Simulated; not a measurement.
**Y2In: single points about a listed cell**

A set of self-consistent runs on Y2In under further strains and shifts, swapped elements, distortions that keep the symmetry, other functionals, to map its energy surface near the listed cell.

Method: DFT PBE, scalar-relativistic, plane waves, PAW.

1 further run of the same task is left out (set aside as unsound or not needed).

## (1) The starting structure

It takes space group P6_3/mmc (No. 194, hexagonal). The conventional cell has a = 5.370 Å, b = 5.370 Å, c = 6.790 Å, α = 90.00°, β = 90.00°, γ = 120.00°. Around Y (site symmetry -6m2) lie 5 In at 3.10 to 3.40 Å and 6 Y at 3.53 Å. Y (site symmetry -3m) is surrounded by 8 Y at 3.40 to 3.53 Å and 6 In at 3.53 Å. In (site symmetry -6m2) has 11 Y at 3.10 to 3.53 Å as nearest neighbours.

Coordinates:

```
CELL_PARAMETERS angstrom
5.37000 0.00000 0.00000
-2.68500 4.65056 0.00000
0.00000 0.00000 6.79000
ATOMIC_POSITIONS crystal
Y 0.33333 0.66667 0.75000
Y 0.66667 0.33333 0.25000
Y 0.00000 0.00000 0.00000
Y 0.00000 0.00000 0.50000
In 0.33333 0.66667 0.25000
In 0.66667 0.33333 0.75000
```

The structure comes from the Crystallography Open Database.

## (2) A distortion of lower symmetry

What differs from the listed cell: strain xx, yy, zz, yz, xz, xy = -2.5, -2.2, -3.8, +0.0, +0.0, -0.2 %; atoms moved by 0.10 Å root mean square, at most 0.10 Å.

input.yaml

```yaml
crystal:
  lattice:
    - [5.2367718124, -0.0126732037, 0.0]
    - [-2.6293612226, 4.554210048, 0.0]
    - [0.0, 0.0, 6.5289924]
  atoms:
    - { symbol: "Y", position: [0.3164013481, 0.6457720742, 0.75] }
    - { symbol: "Y", position: [0.6835986519, 0.329370726, 0.25] }
    - { symbol: "Y", position: [0.0, 0.0191753938, 0.0] }
    - { symbol: "Y", position: [0.0, 0.0191753938, 0.5] }
    - { symbol: In, position: [0.35186723, 0.6691868211, 0.25] }
    - { symbol: In, position: [0.64813277, 0.317319591, 0.75] }
basis:
  ecutwfc: 420
kpoints:
  mp_grid: { grid: [8, 8, 6] }
hamiltonian:
  xc: pbe
scf:
  occupations: { method: gaussian, width: 0.1 }
output:
  forces: true
  stress: true
  eigenvalues: true
```

The log of the run, cut to the lines that bear on the results:

```text
Warning: the atoms were moved onto the symmetric positions of the space group found under crystal.symmetry.tolerance 1.0e-5 (fractional; no operation is sought that the atoms, as they stand in a round, miss by more than twice it, and no atom is moved by as much as it), and the run uses [...]
Warning: RAYON_NUM_THREADS=1 ignored (pool sized by the plan → 1); use --threads N
[...]
Pseudopotentials: kind: paw
Pseudopotential: Y, paw, valence charge 11, recommended cutoff 420 eV (normal), Y.paw
Pseudopotential: In, paw, valence charge 13, recommended cutoff 420 eV (normal), In.paw
Functional definition: PBE
[...]
Crystal: 6 atoms, lattice volume = 155.495 Å³
Basis set: ecut = 420 eV, 3043 PW (Γ), exchange–correlation on 72×72×90 points (8 copies of the dense FFT grid, shifted against one another)
Bands: 42, of which v1, the nominal top of the filled ones, is band 35 counted from 1 (34 counted from 0)
Symmetry: 4 space group operations
Space group: Ama2 (ITA 40), of the structure as read, at distance tolerance 5.4e-5 Å
k-points: 84 of 384 (time reversal used)
[...]
SCF iter   1: F=—  HF=-26592.338990 eV  |F-HF|=—  |Δ(HF+E_count)|=         —  Δρ=2.03e-3  dr2=8.09e-3  ethr=1.77e-3  ⟨swp⟩=6.4  Hψ=13231  notcnv=0
[...]
SCF iter   6: F=-26592.339643 eV  HF=-26592.339643 eV  |F-HF|=1.09e-10  |Δ(HF+E_count)|=   1.36e-8  Δρ=2.66e-6  dr2=1.13e-8  ethr=1.43e-10  ⟨swp⟩=8.2  Hψ=14523  notcnv=0
[...]
SCF converged after 6 iterations
Free energy (F): -26592.339643 eV
[...]
E sigma→0 (E₀):  -26592.316600 eV
Entropy (-TS):   -0.046087 eV (-7.681 meV/atom)
Fermi energy:    11.718636 eV
[...]
--- Forces (eV/Å), atoms counted from 1 ---
  atom   1  Y     -0.11233784     0.71607061     0.00000000
  atom   2  Y     -0.56396642     0.45532273     0.00000000
  atom   3  Y      0.36466832    -0.63162404    -0.00000000
  atom   4  Y      0.36466832    -0.63162404     0.00000000
  atom   5  In    -0.19333701    -0.05036945     0.00000000
  atom   6  In     0.14028973     0.14225004     0.00000000
[...]
--- Stress (GPa, compression-positive) ---
        6.423174      -0.399024       0.000000
       -0.399024       6.883927       0.000000
        0.000000       0.000000       6.272595
  P = ⅓ Tr σ = 6.5266 GPa (65.266 kbar)
--- Band table (eV; the first three rows and the last of 84) ---
[...]
```

Run time: 79 s. Hardware: 1 thread, shared host; peak memory 0.62 GiB.

## (3) A distortion of lower symmetry

The change: strain xx, yy, zz, yz, xz, xy = +5.3, +5.3, -0.7, +0.0, +0.0, +0.0 %; atoms moved by 0.25 Å root mean square, at most 0.41 Å.

input.yaml

```yaml
crystal:
  lattice:
    - [5.6534302328, 0.0, 0.0]
    - [-2.8267151164, 4.8960142002, 0.0]
    - [0.0, 0.0, 6.7409762]
  atoms:
    - { symbol: "Y", position: [0.3333333333, 0.6666666667, 0.7288689555] }
    - { symbol: "Y", position: [0.6666666667, 0.3333333333, 0.2711310445] }
    - { symbol: "Y", position: [0.0, 0.0, 0.0] }
    - { symbol: "Y", position: [0.0, 0.0, 0.5] }
    - { symbol: In, position: [0.3333333333, 0.6666666667, 0.3101694472] }
    - { symbol: In, position: [0.6666666667, 0.3333333333, 0.6898305528] }
basis:
  ecutwfc: 420
kpoints:
  mp_grid: { grid: [6, 6, 6] }
hamiltonian:
  xc: pbe
scf:
  occupations: { method: gaussian, width: 0.1 }
output:
  forces: true
  stress: true
  eigenvalues: true
  populations: true
```

The log of the run, cut to the lines that bear on the results:

```text
Warning: RAYON_NUM_THREADS=1 ignored (pool sized by the plan → 1); use --threads N
[...]
Pseudopotentials: kind: paw
Pseudopotential: Y, paw, valence charge 11, recommended cutoff 420 eV (normal), Y.paw
Pseudopotential: In, paw, valence charge 13, recommended cutoff 420 eV (normal), In.paw
Functional definition: PBE
[...]
Crystal: 6 atoms, lattice volume = 186.585 Å³
Basis set: ecut = 420 eV, 3647 PW (Γ), exchange–correlation on 80×80×96 points (8 copies of the dense FFT grid, shifted against one another)
Bands: 42, of which v1, the nominal top of the filled ones, is band 35 counted from 1 (34 counted from 0)
Symmetry: 12 space group operations
Space group: P-3m1 (ITA 164), of the structure as read, at distance tolerance 5.7e-5 Å
k-points: 34 of 216
[...]
SCF iter   1: F=—  HF=-26591.548280 eV  |F-HF|=—  |Δ(HF+E_count)|=         —  Δρ=2.23e-3  dr2=4.11e-2  ethr=1.77e-3  ⟨swp⟩=6.9  Hψ=5370  notcnv=0
[...]
Free energy (F): -26591.547870 eV
[...]
E sigma→0 (E₀):  -26591.532671 eV
Entropy (-TS):   -0.030398 eV (-5.066 meV/atom)
Fermi energy:    9.402836 eV
[...]
--- Forces (eV/Å), atoms counted from 1 ---
  atom   1  Y      0.00000000     0.00000000     1.80103390
  atom   2  Y      0.00000000     0.00000000    -1.80103390
  atom   3  Y      0.00000000     0.00000000     0.00000000
  atom   4  Y      0.00000000    -0.00000000     0.00000000
  atom   5  In     0.00000000     0.00000000    -2.21948059
  atom   6  In     0.00000000     0.00000000     2.21948059
[...]
--- Stress (GPa, compression-positive) ---
       -4.807515       0.000000       0.000000
       -0.000000      -4.807515      -0.000000
        0.000000      -0.000000       5.118954
  P = ⅓ Tr σ = -1.4987 GPa (-14.987 kbar)
--- Band table (eV; the first three rows and the last of 34) ---
[...]
--- Löwdin populations: 6 sites ---
  site symbol       q [e]
     0      Y     10.5689
     1      Y     10.5689
     2      Y     10.5644
     3      Y     10.6190
     4     In     13.7491
     5     In     13.7491
  spilling = 0.002581 (of n_electrons = 70.000000)
```

It took 32 s on 1 thread of an Arm CPU, shared host; peak memory 0.52 GiB.

By site:

```csv
atom,Löwdin electrons
Y1,10.57
Y2,10.57
Y3,10.56
Y4,10.62
In5,13.75
In6,13.75
```

The Löwdin counts miss 0.18 of the 70 electrons, which the atomic orbitals do not span, so they are no charges.

## (4) Functional and cell changed: r2SCAN

What differs from the listed cell: strain xx, yy, zz, yz, xz, xy = -0.7, -0.7, -0.7, +0.0, +0.0, +0.0 %.

input.yaml

```yaml
crystal:
  lattice:
    - [5.3318208399, 0.0, 0.0]
    - [-2.66591042, 4.6174922958, 0.0]
    - [0.0, 0.0, 6.7417231]
  atoms:
    - { symbol: "Y", position: [0.3333333333, 0.6666666667, 0.75] }
    - { symbol: "Y", position: [0.6666666667, 0.3333333333, 0.25] }
    - { symbol: "Y", position: [0.0, 0.0, 0.0] }
    - { symbol: "Y", position: [0.0, 0.0, 0.5] }
    - { symbol: In, position: [0.3333333333, 0.6666666667, 0.25] }
    - { symbol: In, position: [0.6666666667, 0.3333333333, 0.75] }
basis:
  ecutwfc: 500
kpoints:
  mp_grid: { grid: [9, 9, 6] }
hamiltonian:
  xc: r2scan
scf:
  occupations: { method: gaussian, width: 0.1 }
output:
  forces: true
  stress: true
  eigenvalues: true
  populations: true
```

The log of the run, cut to the lines that bear on the results:

```text
Warning: RAYON_NUM_THREADS=1 ignored (pool sized by the plan → 1); use --threads N
[...]
Pseudopotentials: kind: paw
Pseudopotential: Y, paw, valence charge 11, recommended cutoff 500 eV (meta_gga), Y.paw
Pseudopotential: In, paw, valence charge 13, recommended cutoff 500 eV (meta_gga), In.paw
Functional definition: r2SCAN
[...]
Crystal: 6 atoms, lattice volume = 165.979 Å³
Basis set: ecut = 500 eV, 4213 PW (Γ), exchange–correlation on 160×160×200 points (64 copies of the dense FFT grid, shifted against one another)
Bands: 42, of which v1, the nominal top of the filled ones, is band 35 counted from 1 (34 counted from 0)
Symmetry: 24 space group operations
Space group: P63/mmc (ITA 194), of the structure as read, at distance tolerance 5.5e-5 Å
k-points: 48 of 486
[...]
Free energy (F): -26665.502061 eV
[...]
E sigma→0 (E₀):  -26665.483232 eV
Entropy (-TS):   -0.037657 eV (-6.276 meV/atom)
Fermi energy:    10.984004 eV
[...]
--- Forces (eV/Å), atoms counted from 1 ---
  atom   1  Y     -0.00000000     0.00000000     0.00000000
  atom   2  Y      0.00000000    -0.00000000     0.00000000
  atom   3  Y     -0.00000000     0.00000000     0.00000000
  atom   4  Y     -0.00000000     0.00000000     0.00000000
  atom   5  In     0.00000000     0.00000000     0.00000000
  atom   6  In    -0.00000000    -0.00000000     0.00000000
[...]
--- Stress (GPa, compression-positive) ---
        1.938956      -0.000000       0.000000
       -0.000000       1.938956       0.000000
        0.000000       0.000000       1.167022
  P = ⅓ Tr σ = 1.6816 GPa (16.816 kbar)
--- Band table (eV; the first three rows and the last of 48) ---
[...]
--- Löwdin populations: 6 sites ---
  site symbol       q [e]
     0      Y     10.5302
     1      Y     10.5302
     2      Y     10.5471
     3      Y     10.5471
     4     In     13.8340
     5     In     13.8340
  spilling = 0.002533 (of n_electrons = 70.000000)
```

It took 91 s on 1 thread of an Arm CPU, shared host; peak memory 0.9 GiB.

By site:

```csv
atom,Löwdin electrons
Y1,10.53
Y2,10.53
Y3,10.55
Y4,10.55
In5,13.83
In6,13.83
```

The Löwdin counts miss 0.18 of the 70 electrons, which the atomic orbitals do not span, so they are no charges.

## (5) Substitution of an element, cell strained: In → Tl, first probe

The change: Tl takes all sites of In, and lengths are scaled by 1.003 as a first guess of the size; strain xx, yy, zz, yz, xz, xy = -0.7, -0.7, -0.7, +0.0, +0.0, +0.0 %.

input.yaml

```yaml
crystal:
  lattice:
    - [5.3533856551, 0.0, 0.0]
    - [-2.6766928276, 4.6361679736, 0.0]
    - [0.0, 0.0, 6.7689903352]
  atoms:
    - { symbol: "Y", position: [0.3333333333, 0.6666666667, 0.75] }
    - { symbol: "Y", position: [0.6666666667, 0.3333333333, 0.25] }
    - { symbol: "Y", position: [0.0, 0.0, 0.0] }
    - { symbol: "Y", position: [0.0, 0.0, 0.5] }
    - { symbol: Tl, position: [0.3333333333, 0.6666666667, 0.25] }
    - { symbol: Tl, position: [0.6666666667, 0.3333333333, 0.75] }
basis:
  ecutwfc: 420
kpoints:
  mp_grid: { grid: [6, 6, 4] }
hamiltonian:
  xc: pbe
scf:
  occupations: { method: gaussian, width: 0.1 }
output:
  forces: true
  stress: true
  eigenvalues: true
```

The log of the run, cut to the lines that bear on the results:

```text
Warning: RAYON_NUM_THREADS=1 ignored (pool sized by the plan → 1); use --threads N
[...]
Pseudopotentials: kind: paw
Pseudopotential: Y, paw, valence charge 11, recommended cutoff 420 eV (normal), Y.paw
Pseudopotential: Tl, paw, valence charge 13, recommended cutoff 420 eV (normal), Tl.paw
Functional definition: PBE
[...]
Crystal: 6 atoms, lattice volume = 168.001 Å³
Basis set: ecut = 420 eV, 3317 PW (Γ), exchange–correlation on 72×72×96 points (8 copies of the dense FFT grid, shifted against one another)
Bands: 42, of which v1, the nominal top of the filled ones, is band 35 counted from 1 (34 counted from 0)
Symmetry: 24 space group operations
Space group: P63/mmc (ITA 194), of the structure as read, at distance tolerance 5.5e-5 Å
k-points: 21 of 144
[...]
SCF iter   1: F=—  HF=-38284.778852 eV  |F-HF|=—  |Δ(HF+E_count)|=         —  Δρ=2.17e-3  dr2=1.46e-2  ethr=1.77e-3  ⟨swp⟩=5.9  Hψ=3452  notcnv=0
[...]
SCF iter   6: F=-38284.777556 eV  HF=-38284.777556 eV  |F-HF|=3.22e-9  |Δ(HF+E_count)|=   1.91e-8  Δρ=2.60e-6  dr2=1.20e-8  ethr=1.43e-10  ⟨swp⟩=6.4  Hψ=3075  notcnv=0
[...]
SCF converged after 6 iterations
Free energy (F): -38284.777556 eV
[...]
E sigma→0 (E₀):  -38284.751210 eV
Entropy (-TS):   -0.052693 eV (-8.782 meV/atom)
Fermi energy:    11.287520 eV
[...]
--- Forces (eV/Å), atoms counted from 1 ---
  atom   1  Y      0.00000000     0.00000000    -0.00000000
  atom   2  Y     -0.00000000    -0.00000000     0.00000000
  atom   3  Y     -0.00000000     0.00000000    -0.00000000
  atom   4  Y     -0.00000000     0.00000000    -0.00000000
  atom   5  Tl     0.00000000     0.00000000    -0.00000000
  atom   6  Tl    -0.00000000    -0.00000000     0.00000000
[...]
--- Stress (GPa, compression-positive) ---
        1.883085      -0.000000      -0.000000
       -0.000000       1.883085      -0.000000
       -0.000000      -0.000000       0.546819
  P = ⅓ Tr σ = 1.4377 GPa (14.377 kbar)
--- Band table (eV; the first three rows and the last of 21) ---
[...]
```

Run time: 14 s. Hardware: 1 thread of an Arm CPU, shared host; peak memory 0.45 GiB.

## (6) Substitution of an element, cell strained: In → Tl

Edit input.yaml of step 5 so:

```diff
@@ -15,3 +15,3 @@
 kpoints:
-  mp_grid: { grid: [6, 6, 4] }
+  mp_grid: { grid: [9, 9, 6] }
 hamiltonian:
```

The log of the run, cut to the lines that bear on the results:

```text
Warning: RAYON_NUM_THREADS=1 ignored (pool sized by the plan → 1); use --threads N
[...]
Pseudopotentials: kind: paw
Pseudopotential: Y, paw, valence charge 11, recommended cutoff 420 eV (normal), Y.paw
Pseudopotential: Tl, paw, valence charge 13, recommended cutoff 420 eV (normal), Tl.paw
Functional definition: PBE
[...]
Crystal: 6 atoms, lattice volume = 168.001 Å³
Basis set: ecut = 420 eV, 3317 PW (Γ), exchange–correlation on 72×72×96 points (8 copies of the dense FFT grid, shifted against one another)
Bands: 42, of which v1, the nominal top of the filled ones, is band 35 counted from 1 (34 counted from 0)
Symmetry: 24 space group operations
Space group: P63/mmc (ITA 194), of the structure as read, at distance tolerance 5.5e-5 Å
k-points: 48 of 486
[...]
SCF iter   1: F=—  HF=-38284.779675 eV  |F-HF|=—  |Δ(HF+E_count)|=         —  Δρ=2.22e-3  dr2=1.25e-2  ethr=1.77e-3  ⟨swp⟩=5.9  Hψ=7594  notcnv=0
[...]
SCF iter   6: F=-38284.780231 eV  HF=-38284.780231 eV  |F-HF|=2.20e-9  |Δ(HF+E_count)|=   4.61e-8  Δρ=3.41e-6  dr2=2.13e-8  ethr=1.43e-10  ⟨swp⟩=7.0  Hψ=7155  notcnv=0
[...]
SCF converged after 6 iterations
Free energy (F): -38284.780231 eV
[...]
E sigma→0 (E₀):  -38284.754006 eV
Entropy (-TS):   -0.052450 eV (-8.742 meV/atom)
Fermi energy:    11.290638 eV
[...]
--- Forces (eV/Å), atoms counted from 1 ---
  atom   1  Y      0.00000000    -0.00000000    -0.00000000
  atom   2  Y     -0.00000000     0.00000000     0.00000000
  atom   3  Y     -0.00000000    -0.00000000    -0.00000000
  atom   4  Y     -0.00000000    -0.00000000     0.00000000
  atom   5  Tl     0.00000000     0.00000000    -0.00000000
  atom   6  Tl    -0.00000000    -0.00000000     0.00000000
[...]
--- Stress (GPa, compression-positive) ---
        1.906083      -0.000000      -0.000000
       -0.000000       1.906083      -0.000000
       -0.000000      -0.000000       0.616531
  P = ⅓ Tr σ = 1.4762 GPa (14.762 kbar)
--- Band table (eV; the first three rows and the last of 48) ---
[...]
```

Run time: 31 s. Hardware: 1 thread of an Arm CPU, shared host; peak memory 0.54 GiB.

## (7) A change within the space group

The change: strain xx, yy, zz, yz, xz, xy = +3.3, +3.3, +6.3, +0.0, +0.0, +0.0 %.

input.yaml

```yaml
crystal:
  lattice:
    - [5.5487689025, 0.0, 0.0]
    - [-2.7743844513, 4.8053748294, 0.0]
    - [0.0, 0.0, 7.2197391]
  atoms:
    - { symbol: "Y", position: [0.3333333333, 0.6666666667, 0.75] }
    - { symbol: "Y", position: [0.6666666667, 0.3333333333, 0.25] }
    - { symbol: "Y", position: [0.0, 0.0, 0.0] }
    - { symbol: "Y", position: [0.0, 0.0, 0.5] }
    - { symbol: In, position: [0.3333333333, 0.6666666667, 0.25] }
    - { symbol: In, position: [0.6666666667, 0.3333333333, 0.75] }
basis:
  ecutwfc: 420
kpoints:
  mp_grid: { grid: [9, 9, 6] }
hamiltonian:
  xc: pbe
scf:
  occupations: { method: gaussian, width: 0.1 }
output:
  forces: true
  stress: true
  eigenvalues: true
  populations: true
```

The log of the run, cut to the lines that bear on the results:

```text
Warning: RAYON_NUM_THREADS=1 ignored (pool sized by the plan → 1); use --threads N
[...]
Pseudopotentials: kind: paw
Pseudopotential: Y, paw, valence charge 11, recommended cutoff 420 eV (normal), Y.paw
Pseudopotential: In, paw, valence charge 13, recommended cutoff 420 eV (normal), In.paw
Functional definition: PBE
[...]
Crystal: 6 atoms, lattice volume = 192.507 Å³
Basis set: ecut = 420 eV, 3745 PW (Γ), exchange–correlation on 80×80×100 points (8 copies of the dense FFT grid, shifted against one another)
Bands: 42, of which v1, the nominal top of the filled ones, is band 35 counted from 1 (34 counted from 0)
Symmetry: 24 space group operations
Space group: P63/mmc (ITA 194), of the structure as read, at distance tolerance 5.8e-5 Å
k-points: 48 of 486
[...]
SCF iter   1: F=—  HF=-26592.397672 eV  |F-HF|=—  |Δ(HF+E_count)|=         —  Δρ=1.86e-3  dr2=1.14e-2  ethr=1.77e-3  ⟨swp⟩=6.8  Hψ=7501  notcnv=0
[...]
Free energy (F): -26592.399842 eV
[...]
E sigma→0 (E₀):  -26592.376222 eV
Entropy (-TS):   -0.047239 eV (-7.873 meV/atom)
Fermi energy:    9.137591 eV
[...]
--- Forces (eV/Å), atoms counted from 1 ---
  atom   1  Y      0.00000000     0.00000000     0.00000000
  atom   2  Y     -0.00000000    -0.00000000    -0.00000000
  atom   3  Y      0.00000000    -0.00000000     0.00000000
  atom   4  Y      0.00000000    -0.00000000     0.00000000
  atom   5  In     0.00000000     0.00000000     0.00000000
  atom   6  In    -0.00000000    -0.00000000    -0.00000000
[...]
--- Stress (GPa, compression-positive) ---
       -4.381018      -0.000000      -0.000000
       -0.000000      -4.381018      -0.000000
       -0.000000      -0.000000      -5.728642
  P = ⅓ Tr σ = -4.8302 GPa (-48.302 kbar)
--- Band table (eV; the first three rows and the last of 48) ---
[...]
--- Löwdin populations: 6 sites ---
  site symbol       q [e]
     0      Y     10.5097
     1      Y     10.5097
     2      Y     10.5209
     3      Y     10.5209
     4     In     13.8709
     5     In     13.8709
  spilling = 0.002816 (of n_electrons = 70.000000)
```

Run time: 45 s. Hardware: 1 thread of an Arm CPU, shared host; peak memory 0.58 GiB.

Site by site:

```csv
atom,Löwdin electrons
Y1,10.51
Y2,10.51
Y3,10.52
Y4,10.52
In5,13.87
In6,13.87
```

The Löwdin counts miss 0.20 of the 70 electrons, which the atomic orbitals do not span, so they are no charges.

## (8) Summary of results

| step | case | energy (meV/atom) | pressure (GPa) | largest force (eV/Å) | gap on the mesh (eV) |
| --- | --- | --- | --- | --- | --- |
| 2 | a distortion of lower symmetry | +0.0 | 6.5 | 0.73 | 0.00 |
| 3 | a distortion of lower symmetry | +130.7* | -1.5 | 2.22 | 0.00 |
| 4 | functional and cell changed: r2SCAN | n/a | 1.7 | 0.00 | 0.00 |
| 6 | substitution of an element, cell strained: In → Tl | n/a | 1.5 | 0.00 | 0.00 |
| 7 | a change within the space group | -9.9* | -4.8 | 0.00 | 0.00 |

Energies are counted from step 2, with the smearing taken to zero; a star marks another k mesh, which can shift energies by itself, so starred rows don't rank against the others. Other atoms or functionals have another zero of energy (n/a). A gap of 0.00 means none on the mesh at this level.

What this shows: Among the distorted cells of the listed formula and level the largest force, 2.22 eV/Å, comes in step 3, shared by 2 atoms. The distorted cells of the listed formula and level show no gap on the mesh. Spin-orbit coupling is left out for Tl.
